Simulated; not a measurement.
# The series with 47 electrons, Pr¹²⁺ to Md⁵⁴⁺

Aim: how levels and radii change as the nucleus grows at a fixed number of electrons, each ion in its NIST ground configuration.

Program: a radial shooting solver on a logarithmic mesh, Libxc functionals. Level of theory: scalar-relativistic Kohn-Sham, SCAN, spin-polarised, spherical densities, finite nucleus; open shells are filled with parallel spins first. These are calculated values, not measurements, unless marked.

## 1. What is computed

| Quantity | Value |
| --- | --- |
| electrons | 47 |
| ions | Pr¹²⁺, Sm¹⁵⁺, Tb¹⁸⁺, Er²¹⁺, Lu²⁴⁺, W²⁷⁺, Ir³⁰⁺, Hg³³⁺, Bi³⁶⁺, Rn³⁹⁺, Ac⁴²⁺, U⁴⁵⁺, Am⁴⁸⁺, Cf⁵¹⁺, Md⁵⁴⁺ |
| configuration | NIST ground configuration of each |

In the logs a row gives level, spin channel, occupation and eigenvalue; Etot, Ekin, Encl (electron-nucleus), Eh (Hartree) and Exc are energies, all in hartree; err is the last residual, it the number of iterations.

## 2. Pr¹²⁺, [Kr] 4d10 5s1

The run's settings:

```text
Z 59
configuration [Kr] 4d10 5s1 5p0 6s0 4f0
relativity scalar-relativistic
functional scan,scan
spin polarised
nucleus finite rms 4.8919 fm
c 137.035999084
```

Output:

```text
1s      1   1.0000       -1546.98684585
2s      1   1.0000        -256.25524797
2p      1   3.0000        -229.97469906
3s      1   1.0000         -61.83418726
3p      1   3.0000         -53.44349572
3d      1   5.0000         -41.68955917
4s      1   1.0000         -18.46827744
4p      1   3.0000         -15.66045386
4d      1   5.0000         -11.61619870
5s      1   1.0000          -7.73103867
5p      1   0.0000         -11.13666914
6s      1   0.0000          -6.41014058
4f      1   0.0000         -16.91836283
1s      2   1.0000       -1546.97955756
2s      2   1.0000        -256.25007097
2p      2   3.0000        -229.96902191
3s      2   1.0000         -61.83056216
3p      2   3.0000         -53.43846396
3d      2   5.0000         -41.68337760
4s      2   1.0000         -18.45531985
4p      2   3.0000         -15.64735788
4d      2   5.0000         -11.59544953
5s      2   0.0000         -12.34109713
5p      2   0.0000         -11.13666914
6s      2   0.0000          -6.41014058
4f      2   0.0000         -16.91836283
Etot -9199.508075874364
Ekin 9772.881528885644
Encl -21942.04140196762
Eh 3179.3271137526876
Exc -209.67531654507587
err 0.010295869901276435
it 170
```

The run did not meet its threshold, so it is not used.

## 3. Sm¹⁵⁺, [Kr] 4d10 4f1

The run's settings:

```text
Z 62
configuration [Kr] 4d10 4f1 5s0 5p0 5d0
relativity scalar-relativistic
functional scan,scan
spin polarised
nucleus finite rms 5.0819 fm
c 137.035999084
```

Output:

```text
1s      1   1.0000       -1729.43957730
2s      1   1.0000        -293.09887414
2p      1   3.0000        -262.55455803
3s      1   1.0000         -73.68144050
3p      1   3.0000         -64.05735299
3d      1   5.0000         -51.04694202
4s      1   1.0000         -23.60801246
4p      1   3.0000         -20.34192278
4d      1   5.0000         -15.72706352
4f      1   1.0000         -10.63928522
5s      1   0.0000         -10.44206367
5p      1   0.0000          -9.28765043
5d      1   0.0000          -7.64601203
1s      2   1.0000       -1729.43978669
2s      2   1.0000        -293.09813444
2p      2   3.0000        -262.55413901
3s      2   1.0000         -73.65556874
3p      2   3.0000         -64.03084226
3d      2   5.0000         -51.02544411
4s      2   1.0000         -23.54935865
4p      2   3.0000         -20.28392489
4d      2   5.0000         -15.66780259
4f      2   0.0000         -10.57357971
5s      2   0.0000         -10.38552617
5p      2   0.0000          -9.22995274
5d      2   0.0000          -7.59140660
Etot -10359.617552277976
Ekin 11077.85073374015
Encl -24660.82275230879
Eh 3448.7894339552995
Exc -225.4349676646318
err 4.912326945918433e-06
it 11
```

Highest occupied level: 4f up at -289.51 eV.

## 4. Tb¹⁸⁺, [Kr] 4d10 4f1

The run's settings:

```text
Z 65
configuration [Kr] 4d10 4f1 5s0 5p0 5d0
relativity scalar-relativistic
functional scan,scan
spin polarised
nucleus finite rms 5.06 fm
c 137.035999084
```

Output:

```text
1s      1   1.0000       -1924.60910668
2s      1   1.0000        -333.51297244
2p      1   3.0000        -298.01081034
3s      1   1.0000         -87.20852051
3p      1   3.0000         -76.17626061
3d      1   5.0000         -61.81726965
4s      1   1.0000         -29.72376720
4p      1   3.0000         -25.92577517
4d      1   5.0000         -20.69547128
4f      1   1.0000         -14.93208166
5s      1   0.0000         -13.79754672
5p      1   0.0000         -12.39119333
5d      1   0.0000         -10.42792225
1s      2   1.0000       -1924.60930891
2s      2   1.0000        -333.51177266
2p      2   3.0000        -298.01003272
3s      2   1.0000         -87.17561876
3p      2   3.0000         -76.14251896
3d      2   5.0000         -61.79006904
4s      2   1.0000         -29.65766256
4p      2   3.0000         -25.86104091
4d      2   5.0000         -20.62963500
4f      2   0.0000         -14.85860898
5s      2   0.0000         -13.74128279
5p      2   0.0000         -12.33377387
5d      2   0.0000         -10.37267649
Etot -11599.116877226717
Ekin 12491.870008209458
Encl -27553.590671683538
Eh 3703.387730758558
Exc -240.78394451119422
err 3.7276875388953865e-06
it 11
```

The top filled level is 4f up, -406.32 eV.

## 5. Er²¹⁺, [Kr] 4d10 4f1

The run's settings:

```text
Z 68
configuration [Kr] 4d10 4f1 5s0 5p0 5d0
relativity scalar-relativistic
functional scan,scan
spin polarised
nucleus finite rms 5.2516 fm
c 137.035999084
```

Output:

```text
1s      1   1.0000       -2132.64173353
2s      1   1.0000        -377.30664379
2p      1   3.0000        -336.05967527
3s      1   1.0000        -102.07663670
3p      1   3.0000         -89.43595474
3d      1   5.0000         -73.62788366
4s      1   1.0000         -36.53425137
4p      1   3.0000         -32.13613703
4d      1   5.0000         -26.25716600
4f      1   1.0000         -19.82626262
5s      1   0.0000         -17.57838598
5p      1   0.0000         -15.89223186
5d      1   0.0000         -13.59495203
1s      2   1.0000       -2132.64193124
2s      2   1.0000        -377.30497122
2p      2   3.0000        -336.05852288
3s      2   1.0000        -102.03692872
3p      2   3.0000         -89.39513009
3d      2   5.0000         -73.59513061
4s      2   1.0000         -36.46166137
4p      2   3.0000         -32.06556933
4d      2   5.0000         -26.18530230
4f      2   0.0000         -19.74472785
5s      2   0.0000         -17.52158452
5p      2   0.0000         -15.83419372
5d      2   0.0000         -13.53825871
Etot -12919.135260771975
Ekin 14019.895338212877
Encl -30641.6392859963
Eh 3958.9054140795606
Exc -256.29672706810766
err 1.7576085928214603e-06
it 12
```

Highest occupied level: 4f up at -539.50 eV.

## 6. Lu²⁴⁺, [Kr] 4d10 4f1

The run's settings:

```text
Z 71
configuration [Kr] 4d10 4f1 5s0 5p0 5d0
relativity scalar-relativistic
functional scan,scan
spin polarised
nucleus finite rms 5.37 fm
c 137.035999084
```

Output:

```text
1s      1   1.0000       -2354.08858669
2s      1   1.0000        -424.63568568
2p      1   3.0000        -376.73069616
3s      1   1.0000        -118.32465959
3p      1   3.0000        -103.84258444
3d      1   5.0000         -86.47405196
4s      1   1.0000         -44.05079096
4p      1   3.0000         -38.97328108
4d      1   5.0000         -32.40802537
4f      1   1.0000         -25.31007908
5s      1   0.0000         -21.78872128
5p      1   0.0000         -19.78958129
5d      1   0.0000         -17.14319343
1s      2   1.0000       -2354.08878200
2s      2   1.0000        -424.63353680
2p      2   3.0000        -376.72915666
3s      2   1.0000        -118.27839358
3p      2   3.0000        -103.79482016
3d      2   5.0000         -86.43575149
4s      2   1.0000         -43.97225161
4p      2   3.0000         -38.89740910
4d      2   5.0000         -32.33045273
4f      2   0.0000         -25.22044262
5s      2   0.0000         -21.73084099
5p      2   0.0000         -19.73035716
5d      2   0.0000         -17.08459259
Etot -14321.74371640666
Ekin 15669.73403066958
Encl -33935.27547124636
Eh 4215.799769602575
Exc -272.0020454324565
err 1.4203571197364483e-06
it 12
```

Highest occupied level: 4f up at -688.72 eV.

## 7. W²⁷⁺, [Kr] 4d10 4f1

The run's settings:

```text
Z 74
configuration [Kr] 4d10 4f1 5s0 5p0 5d0
relativity scalar-relativistic
functional scan,scan
spin polarised
nucleus finite rms 5.3658 fm
c 137.035999084
```

Output:

```text
1s      1   1.0000       -2589.55754768
2s      1   1.0000        -475.67763824
2p      1   3.0000        -420.05794536
3s      1   1.0000        -135.99985896
3p      1   3.0000        -119.40598722
3d      1   5.0000        -100.35367872
4s      1   1.0000         -52.28912933
4p      1   3.0000         -46.44006244
4d      1   5.0000         -39.14609615
4f      1   1.0000         -31.37646040
5s      1   0.0000         -26.43505192
5p      1   0.0000         -24.08375335
5d      1   0.0000         -21.07047362
1s      2   1.0000       -2589.55774197
2s      2   1.0000        -475.67501555
2p      2   3.0000        -420.05600721
3s      2   1.0000        -135.94730337
3p      2   3.0000        -119.35142256
3d      2   5.0000        -100.31004230
4s      2   1.0000         -52.20492480
4p      2   3.0000         -46.35920670
4d      2   5.0000         -39.06301438
4f      2   0.0000         -31.27865517
5s      2   0.0000         -26.37570783
5p      2   0.0000         -24.02295630
5d      2   0.0000         -21.00967284
Etot -15809.225945136792
Ekin 17450.26644419282
Encl -37446.00221489358
Eh 4474.436696975252
Exc -287.92687141128255
err 1.3440964009367361e-06
it 12
```

The top filled level is 4f up, -853.80 eV.

## 8. Ir³⁰⁺, [Kr] 4d10 4f1

The run's settings:

```text
Z 77
configuration [Kr] 4d10 4f1 5s0 5p0 5d0
relativity scalar-relativistic
functional scan,scan
spin polarised
nucleus finite rms 5.4032 fm
c 137.035999084
```

Output:

```text
1s      1   1.0000       -2839.66471759
2s      1   1.0000        -530.62551909
2p      1   3.0000        -466.07941256
3s      1   1.0000        -155.15569792
3p      1   3.0000        -136.13870542
3d      1   5.0000        -115.26654623
4s      1   1.0000         -61.26816266
4p      1   3.0000         -54.54103847
4d      1   5.0000         -46.47075526
4f      1   1.0000         -38.02052168
5s      1   0.0000         -31.52560327
5p      1   0.0000         -28.77638543
5d      1   0.0000         -25.37569464
1s      2   1.0000       -2839.66491190
2s      2   1.0000        -530.62243454
2p      2   3.0000        -466.07706913
3s      2   1.0000        -155.09713428
3p      2   3.0000        -136.07747203
3d      2   5.0000        -115.21761426
4s      2   1.0000         -61.17840925
4p      2   3.0000         -54.45538828
4d      2   5.0000         -46.38229386
4f      2   0.0000         -37.91455071
5s      2   0.0000         -31.46450746
5p      2   0.0000         -28.71373690
5d      2   0.0000         -25.31249366
Etot -17383.962342776584
Ekin 19370.954447446307
Encl -41185.949066657515
Eh 4735.12891379521
Exc -304.0966373605825
err 1.358957886272628e-06
it 12
```

The top filled level is 4f up, -1034.6 eV.

## 9. Hg³³⁺, [Kr] 4d10 4f1

The run's settings:

```text
Z 80
configuration [Kr] 4d10 4f1 5s0 5p0 5d0
relativity scalar-relativistic
functional scan,scan
spin polarised
nucleus finite rms 5.4648 fm
c 137.035999084
```

Output:

```text
1s      1   1.0000       -3105.14216017
2s      1   1.0000        -589.70438953
2p      1   3.0000        -514.83615256
3s      1   1.0000        -175.85521631
3p      1   3.0000        -154.05536614
3d      1   5.0000        -131.21354167
4s      1   1.0000         -71.01059247
4p      1   3.0000         -63.28201811
4d      1   5.0000         -54.38227226
4f      1   1.0000         -45.23894978
5s      1   0.0000         -37.07046827
5p      1   0.0000         -33.86994463
5d      1   0.0000         -30.05848921
1s      2   1.0000       -3105.14235521
2s      2   1.0000        -589.70086188
2p      2   3.0000        -514.83339987
3s      2   1.0000        -175.79094000
3p      2   3.0000        -153.98758874
3d      2   5.0000        -131.15939738
4s      2   1.0000         -70.91529533
4p      2   3.0000         -63.19168117
4d      2   5.0000         -54.28851913
4f      2   0.0000         -45.12483422
5s      2   0.0000         -37.00739410
5p      2   0.0000         -33.80523384
5d      2   0.0000         -29.99274194
Etot -19048.698227856865
Ekin 21443.176796294105
Encl -45169.50654319093
Eh 4998.170624978901
Exc -320.53910593893886
err 1.5266903480560758e-06
it 12
```

Highest occupied level: 4f up at -1231.0 eV.

[end of part 1 of 2]

Cost: 15 timed runs behind this (1 unconverged or failed) lasted 0.15 to 1.9 s of wall time each (median 0.17 s), on one thread (processor not recorded).
